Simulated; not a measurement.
# Se: energies, forces and stress near the listed structure

A set of self-consistent runs on Se under swapped elements, distortions that keep the symmetry, other functionals, to map its energy surface near the listed cell.

Method: DFT PBE, scalar-relativistic, plane waves, PAW.

### Step 1. The structure to begin with

It takes space group Fd-3m (No. 227, cubic). The conventional cell has a = 6.251 Å, b = 6.251 Å, c = 6.251 Å, α = 90.00°, β = 90.00°, γ = 90.00°. Se (site symmetry -43m) is surrounded by 4 Se at 2.71 Å.

Coordinates:

```cif
data_structure
_symmetry_space_group_name_H-M 'Fd-3m:1'
_symmetry_Int_Tables_number 227
_cell_length_a 6.2511
_cell_length_b 6.2511
_cell_length_c 6.2511
_cell_angle_alpha 90.000
_cell_angle_beta 90.000
_cell_angle_gamma 90.000
_cell_volume 244.27
loop_
_atom_site_label
_atom_site_type_symbol
_atom_site_symmetry_multiplicity
_atom_site_Wyckoff_symbol
_atom_site_fract_x
_atom_site_fract_y
_atom_site_fract_z
_atom_site_occupancy
Se1 Se 8 a 0.50000 0.00000 0.50000 1
```

The structure comes from the Materials Project (structure only).

### Step 2. A change within the space group

What differs from the listed cell: strain xx, yy, zz, yz, xz, xy = +2.2, +2.2, +2.2, +0.0, +0.0, +0.0 %.

The input, input.yaml:

```yaml
crystal:
  lattice:
    - [0.0, 3.1941102449, 3.1941102449]
    - [3.1941102449, 0.0, 3.1941102449]
    - [3.1941102449, 3.1941102449, 0.0]
  atoms:
    - { symbol: Se, position: [0.5, 0.5, 0.5] }
    - { symbol: Se, position: [0.75, 0.75, 0.75] }
basis:
  ecutwfc: 420
kpoints:
  mp_grid: { grid: [12, 12, 12] }
hamiltonian:
  xc: pbe
scf:
  occupations: { method: gaussian, width: 0.1 }
output:
  forces: true
  stress: true
  eigenvalues: true
```

The run is started by

```console
$ dft run input.yaml --threads 1 --pin off --max-ram 1331MiB --backend cpu --events-out ev --progress --plain --runs-dir out
```

The log of the run, shortened:

```text
Warning: RAYON_NUM_THREADS=1 ignored (pool sized by the plan → 1); use --threads N
[...]
Pseudopotentials: kind: paw
Pseudopotential: Se, paw, valence charge 16, recommended cutoff 420 eV (normal), Se.paw
Functional definition: PBE
[...]
Crystal: 2 atoms, lattice volume = 65.175 Å³
Basis set: ecut = 420 eV, 1243 PW (Γ), exchange–correlation on 64×64×64 points (8 copies of the dense FFT grid, shifted against one another)
Bands: 20, of which v1, the nominal top of the filled ones, is band 16 counted from 1 (15 counted from 0)
Symmetry: 48 space group operations
Space group: Fd-3m (ITA 227), of the structure as read, at distance tolerance 4.0e-5 Å
k-points: 72 of 1728
[...]
SCF iter   1: F=—  HF=-10937.140337 eV  |F-HF|=—  |Δ(HF+E_count)|=         —  Δρ=1.10e-3  dr2=6.70e-4  ethr=1.77e-3  ⟨swp⟩=5.3  Hψ=6428  notcnv=0
[...]
SCF iter   6: F=-10937.140458 eV  HF=-10937.140458 eV  |F-HF|=3.27e-11  |Δ(HF+E_count)|=   9.43e-9  Δρ=4.26e-7  dr2=1.10e-10  ethr=4.03e-11  ⟨swp⟩=2.0  Hψ=4904  notcnv=0
[...]
SCF converged after 6 iterations
Free energy (F): -10937.140458 eV
[...]
E sigma→0 (E₀):  -10937.136327 eV
Entropy (-TS):   -0.008262 eV (-4.131 meV/atom)
Fermi energy:    5.302005 eV
[...]
--- Forces (eV/Å), atoms counted from 1 ---
  atom   1  Se    -0.00000000    -0.00000000     0.00000000
  atom   2  Se     0.00000000     0.00000000     0.00000000
[...]
--- Stress (GPa, compression-positive) ---
       -0.955762       0.000000       0.000000
       -0.000000      -0.955762       0.000000
        0.000000       0.000000      -0.955762
  P = ⅓ Tr σ = -0.9558 GPa (-9.558 kbar)
--- Band table (eV; the first three rows and the last of 72) ---
  k-point 0: bands = ["-43.1710", "-43.1710", "-43.1710", "-43.1669", "-43.1669", "-43.1564", "-43.1564", "-43.1534", "-43.1534", "-43.1534", "-9.7533", "-5.0199", "2.0197", "2.0197", "2.0197", "4.6021", "4.6021", "4.6021", "9.7344", "13.0401"]
[...]
```

Wall time 6.1 s (1 thread of an x86-64 CPU, shared host); peak memory 0.4 GiB.

### Step 3. A change within the space group

The change: strain xx, yy, zz, yz, xz, xy = +2.7, +2.7, +2.7, +0.0, +0.0, +0.0 %.

Edit input.yaml of step 2 so:

```diff
@@ -2,5 +2,5 @@
   lattice:
-    - [0.0, 3.1941102449, 3.1941102449]
-    - [3.1941102449, 0.0, 3.1941102449]
-    - [3.1941102449, 3.1941102449, 0.0]
+    - [0.0, 3.2085503624, 3.2085503624]
+    - [3.2085503624, 0.0, 3.2085503624]
+    - [3.2085503624, 3.2085503624, 0.0]
   atoms:
```

The run is started by

```console
$ dft run input.yaml --threads 1 --pin off --max-ram 1331MiB --backend cpu --events-out ev --progress --plain --runs-dir out
```

The log of the run, shortened:

```text
Warning: RAYON_NUM_THREADS=1 ignored (pool sized by the plan → 1); use --threads N
[...]
[... 3 set-up lines as earlier in the session ...]
[...]
Crystal: 2 atoms, lattice volume = 66.063 Å³
Basis set: ecut = 420 eV, 1243 PW (Γ), exchange–correlation on 64×64×64 points (8 copies of the dense FFT grid, shifted against one another)
Bands: 20, of which v1, the nominal top of the filled ones, is band 16 counted from 1 (15 counted from 0)
[... 2 set-up lines as earlier in the session ...]
k-points: 72 of 1728
[...]
SCF iter   1: F=—  HF=-10937.133689 eV  |F-HF|=—  |Δ(HF+E_count)|=         —  Δρ=1.08e-3  dr2=6.55e-4  ethr=1.77e-3  ⟨swp⟩=5.2  Hψ=6395  notcnv=0
[...]
SCF iter   6: F=-10937.133876 eV  HF=-10937.133876 eV  |F-HF|=3.46e-11  |Δ(HF+E_count)|=   9.08e-9  Δρ=3.89e-7  dr2=9.73e-11  ethr=3.97e-11  ⟨swp⟩=1.9  Hψ=4784  notcnv=0
[...]
SCF converged after 6 iterations
Free energy (F): -10937.133876 eV
[...]
E sigma→0 (E₀):  -10937.129723 eV
Entropy (-TS):   -0.008306 eV (-4.153 meV/atom)
Fermi energy:    5.138759 eV
[...]
--- Forces (eV/Å), atoms counted from 1 ---
  atom   1  Se     0.00000000     0.00000000    -0.00000000
  atom   2  Se    -0.00000000    -0.00000000     0.00000000
[...]
--- Stress (GPa, compression-positive) ---
       -1.412732       0.000000       0.000000
        0.000000      -1.412732      -0.000000
       -0.000000       0.000000      -1.412732
  P = ⅓ Tr σ = -1.4127 GPa (-14.127 kbar)
--- Band table (eV; the first three rows and the last of 72) ---
  k-point 0: bands = ["-43.3126", "-43.3126", "-43.3126", "-43.3087", "-43.3087", "-43.2987", "-43.2987", "-43.2959", "-43.2959", "-43.2959", "-9.8287", "-5.2152", "1.9052", "1.9052", "1.9052", "4.4589", "4.4589", "4.4589", "9.5787", "12.8941"]
[...]
```

Wall time 6.4 s (1 thread of an x86-64 CPU, shared host); peak memory 0.4 GiB.

### Step 4. Functional and cell changed: LDA

Against the listed cell: strain xx, yy, zz, yz, xz, xy = +1.5, +1.5, +1.5, +0.0, +0.0, +0.0 %.

Edit input.yaml of step 3 so:

```diff
@@ -2,5 +2,5 @@
   lattice:
-    - [0.0, 3.2085503624, 3.2085503624]
-    - [3.2085503624, 0.0, 3.2085503624]
-    - [3.2085503624, 3.2085503624, 0.0]
+    - [0.0, 3.1730126705, 3.1730126705]
+    - [3.1730126705, 0.0, 3.1730126705]
+    - [3.1730126705, 3.1730126705, 0.0]
   atoms:
@@ -13,3 +13,3 @@
 hamiltonian:
-  xc: pbe
+  xc: lda
 scf:
```

The run is started by

```console
$ dft run input.yaml --threads 1 --pin off --max-ram 1331MiB --backend cpu --events-out ev --progress --plain --runs-dir out
```

The log of the run, shortened:

```text
Warning: RAYON_NUM_THREADS=1 ignored (pool sized by the plan → 1); use --threads N
[...]
[... 2 set-up lines as earlier in the session ...]
Functional definition: SPW92
[...]
Crystal: 2 atoms, lattice volume = 63.892 Å³
Basis set: ecut = 420 eV, 1243 PW (Γ)
Bands: 20, of which v1, the nominal top of the filled ones, is band 16 counted from 1 (15 counted from 0)
[... 2 set-up lines as earlier in the session ...]
k-points: 72 of 1728
[...]
SCF iter   1: F=—  HF=-10765.354001 eV  |F-HF|=—  |Δ(HF+E_count)|=         —  Δρ=3.75e-3  dr2=4.99e-3  ethr=1.77e-3  ⟨swp⟩=5.3  Hψ=6498  notcnv=0
[...]
SCF iter   6: F=-10765.352022 eV  HF=-10765.352022 eV  |F-HF|=2.36e-10  |Δ(HF+E_count)|=   7.08e-9  Δρ=1.20e-6  dr2=1.08e-9  ethr=2.07e-10  ⟨swp⟩=2.8  Hψ=4669  notcnv=0
[...]
SCF converged after 6 iterations
Free energy (F): -10765.352022 eV
[...]
E sigma→0 (E₀):  -10765.348058 eV
Entropy (-TS):   -0.007928 eV (-3.964 meV/atom)
Fermi energy:    5.222195 eV
[...]
--- Forces (eV/Å), atoms counted from 1 ---
  atom   1  Se     0.00000000     0.00000000     0.00000000
  atom   2  Se     0.00000000     0.00000000     0.00000000
[...]
--- Stress (GPa, compression-positive) ---
       -3.369418       0.000000      -0.000000
        0.000000      -3.369418       0.000000
       -0.000000      -0.000000      -3.369418
  P = ⅓ Tr σ = -3.3694 GPa (-33.694 kbar)
--- Band table (eV; the first three rows and the last of 72) ---
  k-point 0: bands = ["-43.4148", "-43.4148", "-43.4148", "-43.4100", "-43.4100", "-43.3986", "-43.3986", "-43.3959", "-43.3959", "-43.3959", "-9.9746", "-5.1123", "1.9067", "1.9067", "1.9067", "4.5062", "4.5062", "4.5062", "9.3268", "12.9363"]
[...]
```

Wall time 6.8 s (1 thread of an x86-64 CPU, shared host); peak memory 0.38 GiB.

### Step 5. One element swapped, cell strained: Se → Te, first probe

What differs from the listed cell: Te takes all sites of Se, and lengths are scaled by 1.090 as a first guess of the size; strain xx, yy, zz, yz, xz, xy = +1.8, +1.8, +1.8, +0.0, +0.0, +0.0 %.

The input, input.yaml:

```yaml
crystal:
  lattice:
    - [0.0, 3.466555881, 3.466555881]
    - [3.466555881, 0.0, 3.466555881]
    - [3.466555881, 3.466555881, 0.0]
  atoms:
    - { symbol: Te, position: [0.5, 0.5, 0.5] }
    - { symbol: Te, position: [0.75, 0.75, 0.75] }
basis:
  ecutwfc: 420
kpoints:
  mp_grid: { grid: [4, 4, 4] }
hamiltonian:
  xc: pbe
scf:
  occupations: { method: gaussian, width: 0.1 }
output:
  forces: true
  stress: true
  eigenvalues: true
```

The run is started by

```console
$ dft run input.yaml --threads 1 --pin off --max-ram 1331MiB --backend cpu --events-out ev --progress --plain --runs-dir out
```

The log of the run, shortened:

```text
[...]
SCF converged after 6 iterations
Free energy (F): -13958.918429 eV
[...]
E sigma→0 (E₀):  -13958.910967 eV
Entropy (-TS):   -0.014922 eV (-7.461 meV/atom)
Fermi energy:    6.691222 eV
[...]
--- Forces (eV/Å), atoms counted from 1 ---
  atom   1  Te    -0.00000000     0.00000000     0.00000000
  atom   2  Te    -0.00000000    -0.00000000    -0.00000000
[...]
--- Stress (GPa, compression-positive) ---
        3.918962       0.000000       0.000000
        0.000000       3.918962      -0.000000
        0.000000      -0.000000       3.918962
  P = ⅓ Tr σ = 3.9190 GPa (39.190 kbar)
--- Band table (eV; the first three rows and the last of 8) ---
  k-point 0: bands = ["-30.8893", "-30.8893", "-30.8893", "-30.8723", "-30.8723", "-30.8297", "-30.8297", "-30.8218", "-30.8218", "-30.8218", "-6.9587", "-1.8234", "3.2979", "3.2979", "3.2979", "5.7749", "5.7749", "5.7749", "10.2036", "12.5081"]
[...]
```

It took 1.4 s on 1 thread of an x86-64 CPU, shared host; peak memory 0.34 GiB.

### Step 6. Substitution of an element, cell strained: Se → Te

Edit input.yaml of step 5 so:

```diff
@@ -11,3 +11,3 @@
 kpoints:
-  mp_grid: { grid: [4, 4, 4] }
+  mp_grid: { grid: [10, 10, 10] }
 hamiltonian:
```

The run is started by

```console
$ dft run input.yaml --threads 1 --pin off --max-ram 1331MiB --backend cpu --events-out ev --progress --plain --runs-dir out
```

The log of the run, shortened:

```text
Warning: RAYON_NUM_THREADS=1 ignored (pool sized by the plan → 1); use --threads N
[...]
[... 1 set-up line as earlier in the session ...]
Pseudopotential: Te, paw, valence charge 16, recommended cutoff 420 eV (normal), Te.paw
[... 1 set-up line as earlier in the session ...]
[...]
Crystal: 2 atoms, lattice volume = 83.315 Å³
Basis set: ecut = 420 eV, 1639 PW (Γ), exchange–correlation on 72×72×72 points (8 copies of the dense FFT grid, shifted against one another)
Bands: 20, of which v1, the nominal top of the filled ones, is band 16 counted from 1 (15 counted from 0)
[... 1 set-up line as earlier in the session ...]
Space group: Fd-3m (ITA 227), of the structure as read, at distance tolerance 4.4e-5 Å
k-points: 47 of 1000
[...]
SCF iter   1: F=—  HF=-13958.985334 eV  |F-HF|=—  |Δ(HF+E_count)|=         —  Δρ=1.26e-3  dr2=9.16e-4  ethr=1.77e-3  ⟨swp⟩=6.6  Hψ=4803  notcnv=0
[...]
SCF iter   6: F=-13958.985076 eV  HF=-13958.985076 eV  |F-HF|=4.00e-11  |Δ(HF+E_count)|=   6.35e-9  Δρ=4.02e-7  dr2=1.10e-10  ethr=3.28e-11  ⟨swp⟩=2.8  Hψ=3176  notcnv=0
[...]
SCF converged after 6 iterations
Free energy (F): -13958.985076 eV
[...]
E sigma→0 (E₀):  -13958.980730 eV
Entropy (-TS):   -0.008692 eV (-4.346 meV/atom)
Fermi energy:    6.562341 eV
[...]
--- Forces (eV/Å), atoms counted from 1 ---
  atom   1  Te    -0.00000000     0.00000000     0.00000000
  atom   2  Te     0.00000000    -0.00000000    -0.00000000
[...]
--- Stress (GPa, compression-positive) ---
        3.588743       0.000000       0.000000
        0.000000       3.588743      -0.000000
       -0.000000       0.000000       3.588743
  P = ⅓ Tr σ = 3.5887 GPa (35.887 kbar)
--- Band table (eV; the first three rows and the last of 47) ---
  k-point 0: bands = ["-30.9148", "-30.9148", "-30.9148", "-30.8980", "-30.8980", "-30.8555", "-30.8555", "-30.8474", "-30.8474", "-30.8474", "-6.9740", "-1.8415", "3.2843", "3.2843", "3.2843", "5.7642", "5.7642", "5.7642", "10.1760", "12.5018"]
[...]
```

It took 3.9 s on 1 thread of an x86-64 CPU, shared host; peak memory 0.4 GiB.

### Step 7. Summary of results

```
step                                                case  energy (meV/atom)  pressure (GPa)  largest force (eV/Å)  gap on the mesh (eV)
   2                     a change within the space group               +0.0            -1.0                  0.00                  0.00
   3                     a change within the space group               +3.3            -1.4                  0.00                  0.00
   4                    functional and cell changed: LDA                n/a            -3.4                  0.00                  0.00
   6  substitution of an element, cell strained: Se → Te                n/a             3.6                  0.00                  0.00
```

Energies are counted from step 2, with the smearing taken to zero. Other atoms or functionals have another zero of energy (n/a). A gap of 0.00 means none on the mesh at this level.

The distorted cells of the listed formula and level show no gap on the mesh. The runs treat Te without spin-orbit coupling. Spin polarisation is off in the runs that give these values; a magnetic solution could lie lower.
